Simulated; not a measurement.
**GaH3 (triplet): one geometry, many settings at a displaced geometry (v1)**

Aim: run GaH3 (triplet) at one geometry under a spread of methods and options, and see what each costs and gives.

Method: the settings change from run to run; program: unnamed code, Gaussian basis.

25 further runs of the same task are left out: 5 for a known fault of the program, 7 that didn't finish, 13 set aside as unsound or not needed.

### Step 1. The system

The geometry is a PBE0/def2-TZVP stationary point (not a proven minimum) with its atoms shifted at random (size 0.040 Å). No spin-orbit coupling is included. The filled d shell of Ga may be among the frozen orbitals whatever the setting's name suggests; the logs give the count.

4 atoms, charge 0, spin multiplicity 3.

Atoms are counted from 1 here; the program's logs count them from 0.

Bond lengths: Ga1–H2 1.604 Å, Ga1–H3 1.909 Å, Ga1–H4 1.947 Å. Angles: H2–Ga1–H3 101.7°, H2–Ga1–H4 100.0°, H3–Ga1–H4 27.5°.

As a file:

```xyz
4

Ga    0.00013    0.02762   -0.04446
H    -0.00070   -1.49384   -0.55139
H     0.45268   -0.17709    1.79865
H    -0.46093   -0.23991    1.82845
```

### Step 2. CCSDT(Q)/def2-SVP

Input file in.yaml:

```yaml
crystal:
  periodic: [false, false, false]
  atoms:
    - {symbol: Ga, position_ang: [0.000130, 0.027624, -0.044463]}
    - {symbol: H, position_ang: [-0.000704, -1.493844, -0.551395]}
    - {symbol: H, position_ang: [0.452678, -0.177093, 1.798646]}
    - {symbol: H, position_ang: [-0.460935, -0.239907, 1.828449]}
basis:
  gaussian: {orbitals: def2-SVP}
magnetization: {spin_polarized: true, initial_magnetization: 2}
hamiltonian: {xc: {name: B3LYP}}
correlation: {method: ccsdt_q, electrons: outside_noble_gas}
```

Command:

```console
> dft run in.yaml --threads 1 --pin off --events-out ev --progress --plain --max-ram 2393MiB
```

Log (excerpt; [...] marks lines left out):

```text
Functional definition: B3LYP
  name "B3LYP"
  cite "Stephens, Devlin, Chabalowski & Frisch, J. Phys. Chem. 98, 11623 (1994) doi:10.1021/j100096a001"
  cite "Becke, Phys. Rev. A 38, 3098 (1988) doi:10.1103/PhysRevA.38.3098"
  cite "Lee, Yang & Parr, Phys. Rev. B 37, 785 (1988) doi:10.1103/PhysRevB.37.785"
  cite "Vosko, Wilk & Nusair, Can. J. Phys. 58, 1200 (1980) doi:10.1139/p80-159"
[...]
791 factors; integrals over basis functions are off by at most 1.4e-7 eV
[...]
mean field -52417.89836856 eV, -1926.3222349169 hartree, gradient 1.8e-6 eV, S^2 2.003276; 0 other end points of the search recorded, 0 dependent functions left out
14 core orbitals not correlated: weight in the atoms' cores, before any rotation towards them, 0.998 or more for the frozen orbitals, at most 0.001 for the correlated occupied ones
reference -52370.99863715 eV, -1924.5987015774 hartree; 4, 2 occupied and 29, 31 virtual orbitals, 791 factors
second order -2.03441280 eV of doubles, -0.16476040 eV of singles
cycle   1  -2.59674848 eV  change   -4.0e-1 eV  update   5.6e-2
[...]
cycle  13  -2.82965843 eV  change    3.0e-7 eV  update   5.9e-7
perturbative correction -0.00104778 eV, -0.0000385051 hartree
Total energy: -52373.82934336 eV, -1924.7027281118 hartree
```

Wall time 3.6 s (1 thread of Intel Xeon 6975P-C, shared host).

From the report: ⟨S²⟩ of the determinant 2.003 (pure triplet: 2.00); correlation -2.8307 eV; T1 0.035; largest double amplitude 0.05. The orbitals are Kohn-Sham ones, so correlation energy and T1 don't compare with those on Hartree-Fock orbitals.

### Step 3. CASSCF(6,4)/6-31G*

Input file in.yaml:

```yaml
crystal:
  periodic: [false, false, false]
  atoms:
    - {symbol: Ga, position_ang: [0.000130, 0.027624, -0.044463]}
    - {symbol: H, position_ang: [-0.000704, -1.493844, -0.551395]}
    - {symbol: H, position_ang: [0.452678, -0.177093, 1.798646]}
    - {symbol: H, position_ang: [-0.460935, -0.239907, 1.828449]}
basis:
  gaussian: {orbitals: "6-31G*"}
magnetization: {spin_polarized: false, initial_magnetization: 2}
correlation: {active_space: {window: {electrons: 6, orbitals: 4}}}
output: {forces: true}
```

Launched as before.

Log (excerpt; [...] marks lines left out):

```text
Functional definition: HF
  name "HF"
  cite "Fock, Z. Phys. 61, 126 (1930) doi:10.1007/BF01340294"
  parent pbe
[...]
407 factors; integrals over basis functions are off by at most 8.0e-4 eV
[...]
mean field -52370.28895922 eV, -1924.5726213945 hartree, gradient 2.9e-6 eV, S^2 2.000000; 0 other end points of the search recorded, 0 dependent functions left out
reference -52370.28895922 eV, -1924.5726213945 hartree; 18, 16 occupied and 23, 25 virtual orbitals, 407 factors
state -52370.28920691 eV, -1924.5726304970 hartree
[...]
Total energy: -52370.28920691 eV, -1924.5726304970 hartree
Atom 0 at     0.000130     0.027624    -0.044463 Å, force    -0.068512    -0.379620    -0.389435 eV/Å
Atom 1 at    -0.000704    -1.493844    -0.551395 Å, force     0.025398     0.395799     0.110380 eV/Å
Atom 2 at     0.452678    -0.177093     1.798646 Å, force    -2.222848    -0.215553     0.287733 eV/Å
Atom 3 at    -0.460935    -0.239907     1.828449 Å, force     2.265962     0.199374    -0.008677 eV/Å
Dipole moment:     0.007459     0.100795     0.204745 e Å
```

Wall time 3.7 s (1 thread of Intel Xeon 6975P-C, shared host).

From the report: 16 determinants; active occupations 2.00, 2.00, 1.00, 1.00.

### Step 4. CASSCF(2,3)/STO-3G

in.yaml, as its differences from that of step 3:

```diff
@@ -8,5 +8,5 @@
 basis:
-  gaussian: {orbitals: "6-31G*"}
+  gaussian: {orbitals: STO-3G}
 magnetization: {spin_polarized: false, initial_magnetization: 2}
-correlation: {active_space: {window: {electrons: 6, orbitals: 4}}}
-output: {forces: true}
+correlation: {active_space: {window: {electrons: 2, orbitals: 3}}}
+scf: {lower_state_search: off}
```

Same command.

Log (excerpt; [...] marks lines left out):

```text
Functional definition: HF
  name "HF"
  cite "Fock, Z. Phys. 61, 126 (1930) doi:10.1007/BF01340294"
  parent pbe
[...]
208 factors; integrals over basis functions are off by at most 7.3e-5 eV
[...]
mean field -51771.88454187 eV, -1902.5816646700 hartree, gradient 2.7e-6 eV, S^2 2.000000; 0 other end points of the search recorded, 0 dependent functions left out
reference -51771.88454187 eV, -1902.5816646700 hartree; 18, 16 occupied and 3, 5 virtual orbitals, 208 factors
state -51771.88454187 eV, -1902.5816646700 hartree
Total energy: -51771.88454187 eV, -1902.5816646700 hartree
Checks for a lower state left out: stability, starts, cluster_reference, orbital_swaps, neighbouring_geometries, increment
```

It took 0.12 s on 1 thread of Intel Xeon 6975P-C, shared host.

From the report: 9 determinants; active occupations 1.00, 1.00, 0.00. With so small a space the active step adds no correlation: the energy is the mean field's.

### Step 5. BCCD/6-31G*

in.yaml, as its differences from that of step 4:

```diff
@@ -8,5 +8,6 @@
 basis:
-  gaussian: {orbitals: STO-3G}
-magnetization: {spin_polarized: false, initial_magnetization: 2}
-correlation: {active_space: {window: {electrons: 2, orbitals: 3}}}
+  gaussian: {orbitals: "6-31G*"}
+magnetization: {spin_polarized: true, initial_magnetization: 2}
+hamiltonian: {xc: {name: PBE0}}
+correlation: {method: bccd, electrons: all, diis_vectors: 2}
 scf: {lower_state_search: off}
```

Same command.

Log (excerpt; [...] marks lines left out):

```text
Functional definition: PBE0
  name "PBE0"
  cite "Adamo & Barone, J. Chem. Phys. 110, 6158 (1999) doi:10.1063/1.478522"
  cite "Perdew, Burke & Ernzerhof, Phys. Rev. Lett. 77, 3865 (1996) doi:10.1103/PhysRevLett.77.3865"
  parent pbe
[...]
407 factors; integrals over basis functions are off by at most 8.0e-4 eV
[...]
mean field -52408.52827590 eV, -1925.9778903631 hartree, gradient 6.0e-6 eV, S^2 2.003154; 0 other end points of the search recorded, 0 dependent functions left out
reference -52369.90852679 eV, -1924.5586407606 hartree; 18, 16 occupied and 23, 25 virtual orbitals, 407 factors
second order -8.44259768 eV of doubles, -0.33459994 eV of singles
cycle   1  -7.56017055 eV  change     1.2e0 eV  update   9.7e-2
[...]
cycle  11  -8.15904498 eV  change   -3.7e-5 eV  update   3.4e-5
Total energy: -52378.06757177 eV, -1924.8584801333 hartree
Checks for a lower state left out: stability, starts, cluster_reference, orbital_swaps, neighbouring_geometries, increment
```

Run time: 2.1 s. Hardware: 1 thread of Intel Xeon 6975P-C, shared host.

From the report: ⟨S²⟩ of the determinant 2.003 (pure triplet: 2.00); correlation -8.1590 eV; largest double amplitude 0.05.

### Step 6. CASSCF(4,4)/def2-SVP

Input file in.yaml:

```yaml
crystal:
  periodic: [false, false, false]
  atoms:
    - {symbol: Ga, position_ang: [0.000130, 0.027624, -0.044463]}
    - {symbol: H, position_ang: [-0.000704, -1.493844, -0.551395]}
    - {symbol: H, position_ang: [0.452678, -0.177093, 1.798646]}
    - {symbol: H, position_ang: [-0.460935, -0.239907, 1.828449]}
basis:
  gaussian: {orbitals: def2-SVP}
magnetization: {spin_polarized: false, initial_magnetization: 2}
correlation: {active_space: {window: {electrons: 4, orbitals: 4}, states: [{multiplicity: 3, weights: [1, 0.5, 1, 1]}]}}
```

Launched as before.

Log:

```text
Functional definition: HF
  name "HF"
  cite "Fock, Z. Phys. 61, 126 (1930) doi:10.1007/BF01340294"
  parent pbe
  exchange = exact_x
  correlation = 0
791 factors; integrals over basis functions are off by at most 1.4e-7 eV
mean field evaluation 1: about -52370.6386 eV, gradient 8.2e0 eV
mean field evaluation 2: about -52370.6524 eV, gradient 8.2e0 eV
mean field evaluation 4: about -52371.4087 eV, gradient 2.1e0 eV
mean field evaluation 8: about -52371.4539 eV, gradient 1.4e-1 eV
mean field -52371.45429641 eV, -1924.6154467463 hartree, gradient 1.6e-6 eV, S^2 2.000000; 0 other end points of the search recorded, 0 dependent functions left out
reference -52371.45429641 eV, -1924.6154467463 hartree; 18, 16 occupied and 29, 31 virtual orbitals, 791 factors
state -52371.24478829 eV, -1924.6077474649 hartree
state -52368.32394264 eV, -1924.5004083671 hartree
state -52366.26807190 eV, -1924.4248565109 hartree
state -52365.79020297 eV, -1924.4072951515 hartree
Total energy: -52367.84715271 eV, -1924.4828866603 hartree
```

Wall time 0.72 s (1 thread of Intel Xeon 6975P-C, shared host).

From the report: 36 determinants; active occupations (of the averaged states) 1.68, 1.02, 0.86, 0.44.

### Step 7. CCSD on UHF/def2-SVP

in.yaml, as its differences from that of step 6:

```diff
@@ -9,3 +9,4 @@
   gaussian: {orbitals: def2-SVP}
-magnetization: {spin_polarized: false, initial_magnetization: 2}
-correlation: {active_space: {window: {electrons: 4, orbitals: 4}, states: [{multiplicity: 3, weights: [1, 0.5, 1, 1]}]}}
+magnetization: {spin_polarized: true, initial_magnetization: 2}
+correlation: {method: ccsd, electrons: all}
+accuracy: high
```

Same command.

Log (excerpt; [...] marks lines left out):

```text
Functional definition: HF
  name "HF"
  cite "Fock, Z. Phys. 61, 126 (1930) doi:10.1007/BF01340294"
  parent pbe
[...]
904 factors; integrals over basis functions are off by at most 4.3e-9 eV
[...]
mean field -52371.50971784 eV, -1924.6174834463 hartree, gradient 2.6e-8 eV, S^2 2.006349; 1 other end points of the search recorded, 0 dependent functions left out
determinant -52371.50971784 eV, -1924.6174834463 hartree, with singles and doubles -52378.43701317 eV, -1924.8720568541 hartree
determinant -52368.62044880 eV, -1924.5113047676 hartree, with singles and doubles -52375.57402201 eV, -1924.7668438698 hartree
reference -52371.50971784 eV, -1924.6174834463 hartree; 18, 16 occupied and 29, 31 virtual orbitals, 904 factors
second order -6.88537038 eV of doubles, -0.00000000 eV of singles
cycle   1  -6.92699889 eV  change    3.0e-4 eV  update   1.1e-3
[...]
cycle  18  -6.92722167 eV  change  -3.1e-10 eV  update   1.5e-9
Total energy: -52378.43693951 eV, -1924.8720541474 hartree
```

Wall time 7 s (1 thread of Intel Xeon 6975P-C, shared host); peak memory 0.29 GiB.

From the report: ⟨S²⟩ of the determinant 2.006 (pure triplet: 2.00); correlation -6.9272 eV; T1 0.010; largest double amplitude 0.04.

### Step 8. HF/cc-pVDZ

in.yaml, as its differences from that of step 7:

```diff
@@ -8,5 +8,5 @@
 basis:
-  gaussian: {orbitals: def2-SVP}
+  gaussian: {orbitals: cc-pVDZ}
 magnetization: {spin_polarized: true, initial_magnetization: 2}
-correlation: {method: ccsd, electrons: all}
-accuracy: high
+hamiltonian: {xc: hf, pseudopotentials: {relativity: none}}
+output: {forces: true, orbitals: {seedname: orbitals}}
```

Same command.

Log (excerpt; [...] marks lines left out):

```text
Functional definition: HF
  name "HF"
  cite "Fock, Z. Phys. 61, 126 (1930) doi:10.1007/BF01340294"
  parent pbe
[...]
452 factors; integrals over basis functions are off by at most 8.8e-4 eV
[...]
mean field -52377.38301975 eV, -1924.8333233104 hartree, gradient 2.7e-5 eV, S^2 2.006807; 0 other end points of the search recorded, 0 dependent functions left out
[...]
reference -52377.38301975 eV, -1924.8333233104 hartree; 18, 16 occupied and 24, 26 virtual orbitals, 452 factors
Total energy: -52377.38301975 eV, -1924.8333233104 hartree
Atom 0 at     0.000130     0.027624    -0.044463 Å, force    -0.066827    -0.413037    -0.221669 eV/Å
Atom 1 at    -0.000704    -1.493844    -0.551395 Å, force     0.023877     0.395200     0.091846 eV/Å
Atom 2 at     0.452678    -0.177093     1.798646 Å, force    -2.058686    -0.184519     0.207558 eV/Å
Atom 3 at    -0.460935    -0.239907     1.828449 Å, force     2.101636     0.202356    -0.077735 eV/Å
Dipole moment:     0.005986     0.110622     0.189061 e Å
```

It took 0.39 s on 1 thread of Intel Xeon 6975P-C, shared host.

From the report: ⟨S²⟩ of the determinant 2.007 (pure triplet: 2.00).

### Step 9. BCCD(T) on UHF/aug-cc-pVDZ

in.yaml, as its differences from that of step 8:

```diff
@@ -8,5 +8,6 @@
 basis:
-  gaussian: {orbitals: cc-pVDZ}
+  gaussian: {orbitals: aug-cc-pVDZ}
 magnetization: {spin_polarized: true, initial_magnetization: 2}
-hamiltonian: {xc: hf, pseudopotentials: {relativity: none}}
-output: {forces: true, orbitals: {seedname: orbitals}}
+correlation: {method: bccd_t, electrons: outside_noble_gas}
+scf: {omitted_lower_state_checks: [cluster_reference]}
+output: {forces: true}
```

Launched as before.

Log (excerpt; [...] marks lines left out):

```text
Functional definition: HF
  name "HF"
  cite "Fock, Z. Phys. 61, 126 (1930) doi:10.1007/BF01340294"
  parent pbe
[...]
661 factors; integrals over basis functions are off by at most 4.7e-4 eV
[...]
mean field -52377.42735468 eV, -1924.8349525890 hartree, gradient 1.9e-6 eV, S^2 2.007708; 0 other end points of the search recorded, 0 dependent functions left out
14 core orbitals not correlated: weight in the atoms' cores, before any rotation towards them, 0.998 or more for the frozen orbitals, at most 0.001 for the correlated occupied ones
reference -52377.42735468 eV, -1924.8349525890 hartree; 4, 2 occupied and 45, 47 virtual orbitals, 661 factors
second order -1.98018642 eV of doubles, -0.00000000 eV of singles
cycle   1  -2.41851198 eV  change   -4.4e-1 eV  update   5.6e-2
[...]
cycle  13  -2.60691735 eV  change    1.6e-6 eV  update   7.4e-7
perturbative correction -0.05724559 eV, -0.0021037365 hartree
[...]
Total energy: -52380.09151762 eV, -1924.9328587712 hartree
Atom 0 at     0.000130     0.027624    -0.044463 Å, force    -0.065567    -0.087641    -0.015946 eV/Å
Atom 1 at    -0.000704    -1.493844    -0.551395 Å, force     0.024654     0.068312    -0.001720 eV/Å
Atom 2 at     0.452678    -0.177093     1.798646 Å, force    -1.280561    -0.131263     0.120881 eV/Å
Atom 3 at    -0.460935    -0.239907     1.828449 Å, force     1.321475     0.150592    -0.103214 eV/Å
Dipole moment:     0.007447     0.091060     0.101232 e Å
Checks for a lower state left out: cluster_reference
```

It took 3.9 s on 1 thread of Intel Xeon 6975P-C, shared host; peak memory 0.33 GiB.

From the report: ⟨S²⟩ of the determinant 2.008 (pure triplet: 2.00); correlation -2.6642 eV; largest double amplitude 0.02.

### Step 10. MRCISD+Q(relaxed)(2,4)/6-31G

Input file in.yaml:

```yaml
crystal:
  periodic: [false, false, false]
  atoms:
    - {symbol: Ga, position_ang: [0.000130, 0.027624, -0.044463]}
    - {symbol: H, position_ang: [-0.000704, -1.493844, -0.551395]}
    - {symbol: H, position_ang: [0.452678, -0.177093, 1.798646]}
    - {symbol: H, position_ang: [-0.460935, -0.239907, 1.828449]}
basis:
  gaussian: {orbitals: 6-31G}
magnetization: {spin_polarized: false, initial_magnetization: 2}
correlation: {method: fic_mrcisd_q_relaxed, electrons: valence, active_space: {window: {electrons: 2, orbitals: 4}}}
```

Launched as before.

Log (excerpt; [...] marks lines left out):

```text
Functional definition: HF
  name "HF"
  cite "Fock, Z. Phys. 61, 126 (1930) doi:10.1007/BF01340294"
  parent pbe
[...]
348 factors; integrals over basis functions are off by at most 9.1e-4 eV
[...]
mean field -52368.90512026 eV, -1924.5217662508 hartree, gradient 6.1e-6 eV, S^2 2.000000; 0 other end points of the search recorded, 0 dependent functions left out
reference -52368.90512026 eV, -1924.5217662508 hartree; 18, 16 occupied and 17, 19 virtual orbitals, 348 factors
state -52368.94601326 eV, -1924.5232690408 hartree
contracted CI cycle   1: correlation 0.00000000 eV, 0.0000000000 hartree, residual 3.24e1 eV
contracted CI cycle   2: correlation -5.22320523 eV, -0.1919492518 hartree, residual 4.14e0 eV
contracted CI cycle   3: correlation -5.41726031 eV, -0.1990806446 hartree, residual 1.13e0 eV
contracted CI cycle   4: correlation -5.43260437 eV, -0.1996445283 hartree, residual 3.05e-1 eV
contracted CI cycle   5: correlation -5.43376687 eV, -0.1996872494 hartree, residual 7.58e-2 eV
contracted CI cycle   6: correlation -5.43384393 eV, -0.1996900814 hartree, residual 2.40e-2 eV
contracted CI cycle   7: correlation -5.43385417 eV, -0.1996904577 hartree, residual 7.17e-3 eV
contracted CI cycle   8: correlation -5.43385494 eV, -0.1996904858 hartree, residual 2.24e-3 eV
contracted CI cycle   9: correlation -5.43385500 eV, -0.1996904881 hartree, residual 5.16e-4 eV
state -52368.94601326 eV, -1924.5232690408 hartree; corrected -52374.68990928 eV, -1924.7343533260 hartree
Total energy: -52374.68990928 eV, -1924.7343533260 hartree
```

It took 0.75 s on 1 thread of Intel Xeon 6975P-C, shared host.

From the report: 16 determinants; active occupations 1.00, 1.00, 0.00, 0.00.

### Step 11. The runs in one table

```tsv
level	correlated	functions	energy (eV)	time
CCSDT(Q)/def2-SVP (on B3LYP orbitals)	outside noble gas	47	-52373.8293	3.6 s
CASSCF(6,4)/6-31G*		41	-52370.2892	3.7 s
CASSCF(2,3)/STO-3G		21	-51771.8845	0.12 s
BCCD/6-31G* (on PBE0 orbitals)	all	41	-52378.0676	2.1 s
CASSCF(4,4)/def2-SVP (mean of several states)		47	-52367.8472	0.72 s
CCSD on UHF/def2-SVP	all	47	-52378.4369	7 s
HF/cc-pVDZ		42	-52377.3830	0.39 s
BCCD(T) on UHF/aug-cc-pVDZ	outside noble gas	63	-52380.0915	3.9 s
MRCISD+Q(relaxed)(2,4)/6-31G	valence	35	-52374.6899	0.75 s
```

### Step 12. Summary of results

| quantity | value |
| --- | --- |
| runs | 9 |
| quickest | CASSCF(2,3)/STO-3G, 0.12 s |
| slowest | CCSD on UHF/def2-SVP, 7 s |

**Reading.** Total energies in different bases, with other cores or another treatment of relativity can't be set against each other. CCSD on UHF/def2-SVP took 59 times as long as CASSCF(2,3)/STO-3G; the jobs differ in more than the method.
